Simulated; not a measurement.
# Ge3Sb2Te6: In on a Sb site, part 3 of 4

What does In on a Sb site do to the electrons of Ge3Sb2Te6 (R3m host)? The defect is relaxed in a supercell and its densities are compared with the perfect crystal's.

DFT PBE, scalar-relativistic, plane waves, PAW. Earlier steps stand in the parts before.

## (4) The neutral defect

File input.yaml:

```yaml
crystal:
  lattice:
    - [-4.259536, -7.377732, 0.0]
    - [4.259536, -7.377732, 0.0]
    - [0.0, -2.459244, 21.643568]
  atoms:
    - { symbol: Ge, position: [0.7710543407, 0.770906229, 0.3726145675] }
    - { symbol: Ge, position: [0.7714981631, 0.2702040151, 0.3720249437] }
    - { symbol: Ge, position: [0.2704620179, 0.7712874008, 0.3719773165] }
    - { symbol: Ge, position: [0.270955186, 0.2706666461, 0.3740735265] }
    - { symbol: Ge, position: [0.6337823989, 0.6335220787, 0.2020766111] }
    - { symbol: Ge, position: [0.6313467099, 0.1337587632, 0.2015652122] }
    - { symbol: Ge, position: [0.1339179627, 0.6311183788, 0.2015668643] }
    - { symbol: Ge, position: [0.1359773504, 0.1358820044, 0.2002325149] }
    - { symbol: Ge, position: [0.6782586648, 0.678650167, 0.9316064126] }
    - { symbol: Ge, position: [0.6784837671, 0.1762384526, 0.9326068493] }
    - { symbol: Ge, position: [0.1763965973, 0.6783652168, 0.9325690611] }
    - { symbol: Ge, position: [0.1788082905, 0.1791266618, 0.9262409917] }
    - { symbol: In, position: [0.5427160599, 0.5423933408, 0.742655251], spin: 0.2 }
    - { symbol: Sb, position: [0.5379181254, 0.042924646, 0.7499485787] }
    - { symbol: Sb, position: [0.0432892457, 0.5375175641, 0.7499372965] }
    - { symbol: Sb, position: [0.0434218601, 0.0432033469, 0.7498524867] }
    - { symbol: Sb, position: [0.9066915284, 0.9064962475, 0.5619202426] }
    - { symbol: Sb, position: [0.9066903574, 0.4064188998, 0.5583294638] }
    - { symbol: Sb, position: [0.4067458405, 0.9063577579, 0.5583670405] }
    - { symbol: Sb, position: [0.4065658301, 0.4063835966, 0.5585913422] }
    - { symbol: Te, position: [0.7264648997, 0.7261575581, 0.6503089908] }
    - { symbol: Te, position: [0.7257484496, 0.2229004734, 0.6503013422] }
    - { symbol: Te, position: [0.2233366222, 0.7253456739, 0.6502610567] }
    - { symbol: Te, position: [0.2247403468, 0.2245671305, 0.6518149643] }
    - { symbol: Te, position: [0.8621152956, 0.8616621717, 0.8283955495] }
    - { symbol: Te, position: [0.8624876814, 0.3620017898, 0.8272249679], spin: 0.2 }
    - { symbol: Te, position: [0.362236689, 0.8622370352, 0.8272276523], spin: 0.2 }
    - { symbol: Te, position: [0.3616942915, 0.361394106, 0.8273049217], spin: 0.2 }
    - { symbol: Te, position: [0.9477530914, 0.94759468, 0.30670439] }
    - { symbol: Te, position: [0.9480347236, 0.4488175271, 0.3074000127] }
    - { symbol: Te, position: [0.4490768497, 0.9478073082, 0.3073750879] }
    - { symbol: Te, position: [0.4487331367, 0.4484353897, 0.3075219861] }
    - { symbol: Te, position: [0.5010871859, 0.5011197449, 0.9964880926] }
    - { symbol: Te, position: [0.4992975982, 0.0006568443, 0.9947690834] }
    - { symbol: Te, position: [0.0006852675, 0.499263002, 0.9947022562] }
    - { symbol: Te, position: [0.001962093, 0.0018462718, 0.9946723649] }
    - { symbol: Te, position: [0.5869748034, 0.586793126, 0.4767039541] }
    - { symbol: Te, position: [0.5851809044, 0.0879273, 0.4775128149] }
    - { symbol: Te, position: [0.0882460102, 0.5848647419, 0.4775347973] }
    - { symbol: Te, position: [0.0884197064, 0.0880772719, 0.477349242] }
    - { symbol: Te, position: [0.8108472179, 0.8106160298, 0.1379167797] }
    - { symbol: Te, position: [0.810734739, 0.3096743808, 0.1378432081] }
    - { symbol: Te, position: [0.3098292751, 0.8105310859, 0.1378703757] }
    - { symbol: Te, position: [0.3114876303, 0.3113538203, 0.135588413] }
magnetization:
  spin_polarized: true
basis:
  ecutwfc: 420
  fft_grid_basis: typed
kpoints:
  mp_grid: { grid: [2, 2, 1] }
hamiltonian:
  xc: pbe
  pseudopotentials: { kind: paw }
scf:
  occupations: { method: gaussian, width: 0.05 }
output:
  forces: true
  stress: false
  eigenvalues: true
  bader: true
  write_density: true
  volumetric_format: npy
  populations: true
```

On the command line:

```
$ dft run input.yaml --threads 8 --pin off --max-ram 16384MiB --backend cpu --events-out ev --progress --plain --runs-dir out
```

Log:

```text
Warning: RAYON_NUM_THREADS=8 ignored (pool sized by the plan → 8); use --threads N
[... 11 set-up lines as earlier in the session ...]
Crystal: 44 atoms, lattice volume = 1360.329 Å³
Basis set: ecut = 420 eV, 26641 PW (Γ), exchange–correlation on 120×120×300 points (8 copies of the dense FFT grid, shifted against one another)
Bands: 403, of which v1, the nominal top of the filled ones, is band 335 counted from 1 (334 counted from 0)
[... 2 set-up lines as earlier in the session ...]
Magnetic group: BNS 1.1 (UNI 1), of the structure as read, at distance tolerance 1.1e-4 Å
k-points: 4
[... 10 set-up lines as earlier in the session ...]
Starting moments: Σ|m| = 0.8 μB on 4 of 44 sites
[... 2 set-up lines as earlier in the session ...]
iter 1 solved again at ethr=1.74e-3 eV; its pass at ethr=3.10e-3 eV (dr2=1.16e1 eV) is discarded
SCF iter   1: F=—  HF=-270054.018552 eV  |F-HF|=—  |Δ(HF+E_count)|=         —  Δρ=8.32e-3 (↑8.32e-3 ↓8.24e-3)  dr2=1.15e1  dr2_m=1.01e-1  M=0.001 μB ∫|m|=0.104 μB  β_m=0.30  ethr=1.74e-3  ⟨swp⟩=2.5  Hψ=15684  notcnv=0
preconditioner: auto → Resta (q_TF=auto, 2.425 Å⁻¹)  ε∞=4.3  [insulator: Δε(μ)=0.208 eV  Ē_g=8.592 eV  σ=0.050 eV  W_gap=1.00  n_scr=334 (ndim 8)  ℏωp=15.6 eV  f_vac=0.007  D(μ)=0.09/eV (n_scr^D=0)  ε∞_Penn≈4.3]
spin=Collinear: Resta preconditioning applied to the charge; magnetization (m = ρ↑ − ρ↓) channel mixes plain (no charge-response kernel on spin).
SCF iter   2: F=—  HF=-270053.372592 eV  |F-HF|=—  |Δ(HF+E_count)|=   6.46e-1  Δρ=6.10e-3 (↑6.10e-3 ↓6.09e-3)  dr2=4.83e0  dr2_m=5.04e-2  M=0.022 μB ∫|m|=0.073 μB  β_m=0.30  ethr=1.71e-3  ⟨swp⟩=2.0  Hψ=7474  notcnv=0  defer=103
SCF iter   3: F=—  HF=-270053.163457 eV  |F-HF|=—  |Δ(HF+E_count)|=   2.09e-1  Δρ=4.65e-3 (↑4.65e-3 ↓4.62e-3)  dr2=1.85e0  dr2_m=2.52e-2  M=0.002 μB ∫|m|=0.061 μB  β_m=0.30  ethr=7.22e-4  ⟨swp⟩=2.0  Hψ=3108  notcnv=0  defer=238
SCF iter   4: F=—  HF=-270053.065104 eV  |F-HF|=—  |Δ(HF+E_count)|=   9.84e-2  Δρ=1.60e-3 (↑1.59e-3 ↓1.60e-3)  dr2=1.49e-1  dr2_m=1.25e-2  M=0.005 μB ∫|m|=0.046 μB  β_m=0.30  ethr=2.76e-4  ⟨swp⟩=3.0  Hψ=4580  notcnv=0  defer=468
SCF iter   5: F=—  HF=-270053.061558 eV  |F-HF|=—  |Δ(HF+E_count)|=   3.55e-3  Δρ=8.35e-4 (↑8.04e-4 ↓8.35e-4)  dr2=4.59e-2  dr2_m=6.26e-3  M=0.002 μB ∫|m|=0.036 μB  β_m=0.30  ethr=2.23e-5  ⟨swp⟩=2.0  Hψ=4952  notcnv=0  defer=468
SCF iter   6: F=—  HF=-270053.064345 eV  |F-HF|=—  |Δ(HF+E_count)|=   2.79e-3  Δρ=5.62e-4 (↑5.34e-4 ↓5.62e-4)  dr2=4.17e-3  dr2_m=3.13e-3  M=0.002 μB ∫|m|=0.028 μB  β_m=0.30  ethr=6.85e-6  ⟨swp⟩=2.0  Hψ=3004  notcnv=0  defer=468
SCF iter   7: F=—  HF=-270053.065684 eV  |F-HF|=—  |Δ(HF+E_count)|=   1.34e-3  Δρ=3.74e-4 (↑3.74e-4 ↓3.70e-4)  dr2=1.46e-3  dr2_m=1.56e-3  M=0.002 μB ∫|m|=0.022 μB  β_m=0.30  ethr=6.23e-7  ⟨swp⟩=2.0  Hψ=5116  notcnv=0  defer=468
SCF iter   8: F=—  HF=-270053.066444 eV  |F-HF|=—  |Δ(HF+E_count)|=   7.60e-4  Δρ=2.63e-4 (↑2.63e-4 ↓2.57e-4)  dr2=4.61e-4  dr2_m=7.82e-4  M=0.001 μB ∫|m|=0.017 μB  β_m=0.30  ethr=2.17e-7  ⟨swp⟩=2.0  Hψ=3331  notcnv=0  defer=468
Mixer restart at iter 8: flushing history
spin-set hold released at iteration 8 (site moments contracting): the magnetisation degrees of freedom join the quasi-Newton model from the next iteration; the mixer history was flushed
SCF iter   9: F=—  HF=-270053.066599 eV  |F-HF|=—  |Δ(HF+E_count)|=   1.55e-4  Δρ=1.87e-4 (↑1.87e-4 ↓1.83e-4)  dr2=2.57e-4  dr2_m=3.92e-4  M=0.001 μB ∫|m|=0.014 μB  β_m=0.62  ethr=6.87e-8  ⟨swp⟩=2.0  Hψ=3039  notcnv=0  defer=468
SCF iter  10: F=—  HF=-270053.066965 eV  |F-HF|=—  |Δ(HF+E_count)|=   3.66e-4  Δρ=6.86e-5 (↑5.90e-5 ↓6.86e-5)  dr2=2.65e-3  dr2_m=3.08e-5  M=0.000 μB ∫|m|=0.007 μB  β_m=0.52  ethr=3.84e-8  ⟨swp⟩=2.0  Hψ=3691  notcnv=0  defer=468  recentre
SCF iter  11: F=—  HF=-270053.066905 eV  |F-HF|=—  |Δ(HF+E_count)|=   6.03e-5  Δρ=2.12e-5 (↑2.09e-5 ↓2.12e-5)  dr2=2.67e-5  dr2_m=2.52e-6  M=0.000 μB ∫|m|=0.004 μB  β_m=0.66  ethr=3.84e-8  ⟨swp⟩=2.0  Hψ=3293  notcnv=0  defer=468
SCF iter  12: F=—  HF=-270053.066491 eV  |F-HF|=—  |Δ(HF+E_count)|=   4.14e-4  Δρ=8.24e-6 (↑8.24e-6 ↓7.93e-6)  dr2=8.58e-6  dr2_m=1.75e-7  M=0.000 μB ∫|m|=0.001 μB  β_m=0.83  ethr=3.98e-9  ⟨swp⟩=2.0  Hψ=4144  notcnv=0  defer=468
SCF iter  13: F=—  HF=-270053.066501 eV  |F-HF|=—  |Δ(HF+E_count)|=   1.01e-5  Δρ=5.02e-6 (↑5.02e-6 ↓4.76e-6)  dr2=5.45e-5  dr2_m=4.45e-9  M=0.000 μB ∫|m|=0.000 μB  β_m=0.83  ethr=1.28e-9  ⟨swp⟩=2.0  Hψ=3684  notcnv=0  defer=468
SCF iter  14: F=—  HF=-270053.066499 eV  |F-HF|=—  |Δ(HF+E_count)|=   1.85e-6  Δρ=1.52e-6 (↑1.41e-6 ↓1.52e-6)  dr2=1.14e-6  dr2_m=2.46e-9  M=-0.000 μB ∫|m|=0.000 μB  β_m=0.74  ethr=1.28e-9  ⟨swp⟩=2.0  Hψ=3239  notcnv=0  defer=468
SCF iter  15: F=—  HF=-270053.066499 eV  |F-HF|=—  |Δ(HF+E_count)|=   1.98e-9  Δρ=6.32e-7 (↑6.32e-7 ↓6.21e-7)  dr2=2.51e-8  dr2_m=1.35e-9  M=-0.000 μB ∫|m|=0.000 μB  β_m=0.76  ethr=1.49e-11  ⟨swp⟩=11.2  Hψ=18414  notcnv=0
SCF iter  16: F=-270053.066499 eV  HF=-270053.066499 eV  |F-HF|=3.90e-9  |Δ(HF+E_count)|=   1.68e-8  Δρ=2.61e-7 (↑2.43e-7 ↓2.61e-7)  dr2=3.90e-9  dr2_m=2.88e-10  M=-0.000 μB ∫|m|=0.000 μB  ethr=3.75e-12  ⟨swp⟩=3.0  Hψ=6546  notcnv=0
SCF 1 converged in 16 iterations: F = -270053.066499 eV  dr2 = 3.90e-9
WARN: the starting moments were not kept: the SCF closed with an absolute magnetisation of 6.9e-5 μB, where they sum to 0.8 μB in size (4 sites). That is at most 0.1 of that sum. Measured as dr2_m measures the in/out step, that magnetisation stands 5.3e-11 eV from none, at or under the dr2_threshold of 1.0e-7 eV: it is no larger than a step whose dr2_m would equal this threshold. The system may hold no moment; this SCF shows only that its start led to no more than that. To try another start: raise the starting moments (crystal.atoms[].spin, magnetization.per_species, magnetization.initial_magnetization, or on a non-collinear deck that types none of these the spinor_matrix: blocks that start its atoms; where the total moment is fixed, keep their sum and leave initial_magnetization as it is; typed ones take the place of any that the run laid by itself, positive ones on a crystal's lanthanoids without a Hubbard term where scf.initial_density.shell_occupations: [] is typed) or, if the notice of its spin-set hold's release reads "site moments contracting" or "site moments show no strong build", lengthen the hold (scf.mixing.spin_hold: { on: { confirm: 4 } }). Each may lead to a state that holds a moment. A second SCF, from the converged charge density, with the starting moments and any scf.initial_density.shell_occupations laid on it anew, would have followed, and was not run: the deck does not ask for one (magnetization.retry_lost_moments is false, the default). To let it run, set magnetization.retry_lost_moments: true and run the deck again, where that key's refused combinations let it; where memory then withholds it, that run's warning says so.
SCF converged after 16 iterations
Magnetization: -0.0000 μB (335.0000 up, 335.0000 down)
Absolute magnetization: 0.0001 μB (∫|ρ↑−ρ↓|, with the PAW one-centre terms)
Spin contamination: 0.0000 ħ² per cell (⟨S²⟩ above its minimum at these occupations)
Per-site moments (μB) at R_I (Å): [(4.20020054503128e-8, 1.1677130704343184), (1.0989169094419315e-7, 1.1669854520580356), (1.1402032262829452e-7, 1.166985015927627), (1.8147960207862567e-7, 1.1757148126938068), (1.1006320869413598e-7, 1.1635042813289107), (1.2341370653037652e-7, 1.1638832109659063), (1.2359039063619599e-7, 1.1637006636919378), (3.066724836785046e-7, 1.1568236285494815), (-3.0089027198081986e-7, 1.158538585952054), (-1.753677690652567e-7, 1.15726284417138), (-1.7574446316555614e-7, 1.1574475786633749), (1.8893919258563062e-7, 1.178953692539425), (-2.078464299119861e-6, 1.2658848663391162), (3.096757766098493e-6, 1.2200148665637196), (3.0962649850895867e-6, 1.2199249555022607), (3.0402311132900006e-6, 1.2232016435754034), (-3.270740847814319e-8, 1.268950707970018), (1.1962661695212544e-7, 1.2420362739632256), (1.220582495177888e-7, 1.2422084871387473), (7.832104271706136e-8, 1.242388385039329), (4.1617747388298235e-7, 1.2798772210561715), (3.453287063781113e-7, 1.279913870343106), (3.449766900378142e-7, 1.2802540618370992), (-1.5578919091333283e-7, 1.3103742704379093), (-1.9451054448998948e-7, 1.241569056427049), (-5.682093961044575e-6, 1.2199249555022607), (-5.682822956093655e-6, 1.2200148665637196), (-5.666484396777857e-6, 1.2221926178720788), (1.5361314310381366e-7, 1.1677130704343184), (5.809897975717398e-9, 1.1677719097189256), (6.965689932545741e-9, 1.1676513301173232), (-1.1373585018108253e-7, 1.166985015927627), (6.374054370509955e-7, 1.1674900124557073), (1.582701988379616e-7, 1.1582495841102487), (1.5000641023586205e-7, 1.15827151505116), (-1.6314479001233148e-7, 1.15726284417138), (4.752222790198441e-7, 1.2488692655817453), (1.8289479360839318e-7, 1.2428488280058674), (1.8418967694926503e-7, 1.242388385039329), (1.2433409174499655e-7, 1.2420362739632256), (-8.504144894290728e-8, 1.1635042813289107), (3.8693950697632147e-7, 1.1635651831051204), (3.965791610038167e-7, 1.1637258171556), (5.762662247390579e-7, 1.1568236285494815)]
Free energy (F): -270053.066499 eV
Harris-Foulkes:  -270053.066499 eV  (|F-HF|=3.90e-9)
Internal energy: -270053.062734 eV  (E = F + TS)
E sigma→0 (E₀):  -270053.064616 eV
Entropy (-TS):   -0.003766 eV (-0.086 meV/atom)
Fermi energy:    8.618798 eV
--- Per-component energies (eV) ---
  E_band       = -9549.845679
  E_kinetic    = 7308.721130
  E_local      = -73527.175644  (includes V_loc(G=0)·N_el)
  E_nonlocal   = 418.566934
  E_hartree    = 38394.599512
  E_xc         = -5059.534087
  E_vxc        = -4024.249404  (∫ρ·V_xc dr)
  E_paw        = -172248.915410  (= ΣΔE_a)
  E_vpaw       = -16514.909493  (= ΣTr[D̂ρ^β])
  E_aug_tail   = -0.001293  (compensation charges beyond the density's cutoff)
  E_ewald      = -65339.323877
  E_smearing   = -0.003766  (= −TS)
  E_closure    = -0.000000  (closes the sum)
  Σ components = -270053.066499   (vs F -270053.066499, Δ=0.00e0)
--- Forces (eV/Å), atoms counted from 1 ---
  atom   1  Ge    -0.00066400     0.00315834    -0.00436962
  atom   2  Ge     0.00075833     0.00023875    -0.00725697
  atom   3  Ge    -0.00089025     0.00081270    -0.00595072
  atom   4  Ge     0.00046528     0.00184610     0.00996994
  atom   5  Ge     0.00073834    -0.00205312    -0.00210177
  atom   6  Ge    -0.00640834     0.00015573    -0.00291514
  atom   7  Ge     0.00659610    -0.00084689    -0.00159748
  atom   8  Ge    -0.00070511     0.00372105    -0.01064438
  atom   9  Ge    -0.00454711    -0.01244344     0.01117681
  atom  10  Ge    -0.00712755     0.01275431     0.00818074
  atom  11  Ge     0.00932251     0.01288249     0.00792051
  atom  12  Ge    -0.00632330     0.00520029    -0.01955033
  atom  13  In     0.00151649     0.00246949    -0.02097318
  atom  14  Sb     0.01178458     0.00428774     0.00604821
  atom  15  Sb    -0.01144463     0.00283219     0.00548617
  atom  16  Sb    -0.00062963    -0.00680784     0.00424211
  atom  17  Sb    -0.00081173     0.00344077     0.02977914
  atom  18  Sb     0.00357524     0.00777459    -0.00582003
  atom  19  Sb    -0.00308472     0.00648359    -0.00745438
  atom  20  Sb    -0.00230125    -0.00221044    -0.00851746
  atom  21  Te     0.00026316    -0.00444615    -0.00372959
  atom  22  Te     0.00055113    -0.00238901    -0.00223385
  atom  23  Te     0.00312258    -0.00235114     0.00064172
  atom  24  Te    -0.00166879    -0.00329662     0.02063607
  atom  25  Te     0.00284667    -0.00274404     0.00128715
  atom  26  Te    -0.00898633    -0.00445102     0.00118022
  atom  27  Te     0.00779377    -0.00543113     0.00062514
  atom  28  Te    -0.00036031     0.00925819     0.00132928
  atom  29  Te    -0.00025047    -0.00082224    -0.00505585
  atom  30  Te     0.00346976     0.00017211     0.00503203
  atom  31  Te    -0.00314750     0.00029153     0.00486926
  atom  32  Te     0.00035638    -0.00374423     0.00388028
  atom  33  Te    -0.00180805     0.00053859     0.00096216
  atom  34  Te    -0.00181068    -0.00779099    -0.00616073
  atom  35  Te     0.00947419    -0.00862073    -0.00355407
  atom  36  Te    -0.00003423     0.00206167    -0.00379596
  atom  37  Te    -0.00058921    -0.00280748     0.01008384
  atom  38  Te     0.00777004     0.00033808    -0.01041728
  atom  39  Te    -0.00640809     0.00046079    -0.01257211
  atom  40  Te     0.00028735    -0.00780192    -0.01096409
  atom  41  Te     0.00062382     0.00177758     0.00596154
  atom  42  Te    -0.00000274    -0.00149880     0.00466682
  atom  43  Te    -0.00015843    -0.00263812     0.00443636
  atom  44  Te    -0.00115335     0.00223851     0.00723531
  max |Σ_I F_I| component: 4.16e-6 eV/Å
--- Band table (eV; the first three rows and the last of 8) ---
[... 4 lines left out ...]
--- Löwdin populations: 44 sites ---
  site symbol       q [e]    m [muB]
     0     Ge     14.1221     0.0000
     1     Ge     14.1202     0.0000
     2     Ge     14.1202     0.0000
     3     Ge     14.1110     0.0000
     4     Ge     14.1216     0.0000
     5     Ge     14.1204     0.0000
     6     Ge     14.1205     0.0000
     7     Ge     14.1165     0.0000
     8     Ge     14.1424    -0.0000
     9     Ge     14.1420    -0.0000
    10     Ge     14.1421    -0.0000
    11     Ge     14.1302     0.0000
    12     In     13.1740    -0.0000
    13     Sb     14.7182     0.0000
    14     Sb     14.7181     0.0000
    15     Sb     14.7198     0.0000
    16     Sb     14.7423    -0.0000
    17     Sb     14.7097     0.0000
    18     Sb     14.7097     0.0000
    19     Sb     14.7083     0.0000
    20     Te     16.1412     0.0000
    21     Te     16.1396     0.0000
    22     Te     16.1395     0.0000
    23     Te     16.1917    -0.0000
    24     Te     15.9481    -0.0000
    25     Te     15.9373    -0.0000
    26     Te     15.9378    -0.0000
    27     Te     15.9407    -0.0000
    28     Te     15.8193     0.0000
    29     Te     15.8220     0.0000
    30     Te     15.8217     0.0000
    31     Te     15.8198    -0.0000
    32     Te     15.8580     0.0000
    33     Te     15.8788     0.0000
    34     Te     15.8788     0.0000
    35     Te     15.8760    -0.0000
    36     Te     15.9979     0.0000
    37     Te     16.0268     0.0000
    38     Te     16.0265     0.0000
    39     Te     16.0222     0.0000
    40     Te     15.9087    -0.0000
    41     Te     15.8914     0.0000
    42     Te     15.8915     0.0000
    43     Te     15.8933     0.0000
  spilling = 0.002212 (of n_electrons = 670.000000)
--- Bader charges: 44 sites ---
  site symbol  charge [e]  shift [e]    m [muB]
     0     Ge      0.3472     0.0000     0.0000
     1     Ge      0.3484     0.0000     0.0000
     2     Ge      0.3483     0.0000     0.0000
     3     Ge      0.3634     0.0001     0.0000
     4     Ge      0.3522     0.0000     0.0000
     5     Ge      0.3500     0.0000     0.0000
     6     Ge      0.3499     0.0000     0.0000
     7     Ge      0.3457     0.0000     0.0000
     8     Ge      0.3183     0.0000     0.0000
     9     Ge      0.3194     0.0000     0.0000
    10     Ge      0.3194     0.0000     0.0000
    11     Ge      0.3615     0.0001     0.0000
    12     In      0.5707     0.0000     0.0000
    13     Sb      0.5229     0.0000     0.0000
    14     Sb      0.5230     0.0000     0.0000
    15     Sb      0.5210     0.0000     0.0000
    16     Sb      0.5283     0.0000     0.0000
    17     Sb      0.5502     0.0000     0.0000
    18     Sb      0.5503     0.0000     0.0000
    19     Sb      0.5521     0.0000     0.0000
    20     Te     -0.4798     0.0000     0.0000
    21     Te     -0.4784     0.0000     0.0000
    22     Te     -0.4783     0.0000     0.0000
    23     Te     -0.4575     0.0000     0.0000
    24     Te     -0.3094     0.0000     0.0000
    25     Te     -0.3652     0.0000     0.0000
    26     Te     -0.3655     0.0000     0.0000
    27     Te     -0.3673     0.0000     0.0000
    28     Te     -0.3390     0.0000     0.0000
    29     Te     -0.3421     0.0000     0.0000
    30     Te     -0.3420     0.0000     0.0000
    31     Te     -0.3425     0.0000     0.0000
    32     Te     -0.2608     0.0000     0.0000
    33     Te     -0.2848     0.0000     0.0000
    34     Te     -0.2850     0.0000     0.0000
    35     Te     -0.2841     0.0000     0.0000
    36     Te     -0.3414     0.0000     0.0000
    37     Te     -0.3638     0.0000     0.0000
    38     Te     -0.3635     0.0000     0.0000
    39     Te     -0.3599     0.0000     0.0000
    40     Te     -0.3210     0.0000     0.0000
    41     Te     -0.3019     0.0000     0.0000
    42     Te     -0.3019     0.0000     0.0000
    43     Te     -0.3072     0.0000     0.0000
  estimated error of the sums over rays = 4.7e-4 e
```

It took 2.5 min on 8 threads of Arm Neoverse V2, shared host; peak memory 11 GiB.

Density of the defect cell less that of the perfect one in a lattice plane of the grid's cell (edges 8.52 and 21.78 Å, at 0.538 of the third edge), which holds In and Sb.

Ten even steps from ' ' (-2.96 e/Å³) to '@' (0.91 e/Å³):
```
####################
####################
####################
####################
%%########  ==######
####################
####################
####################
####################
##%%################
####################
####################
####################
########%%########%%
####################
####################
####################
####################
####################
##########@@########
```
Columns run along the first of these edges and rows up along the second, over one cell in 10 and 20 even steps from the bottom left corner. Atoms in the plane (fractional): In at (0.54, 0.74), Sb at (0.04, 0.75).

(Continued in part 4 of 4.)
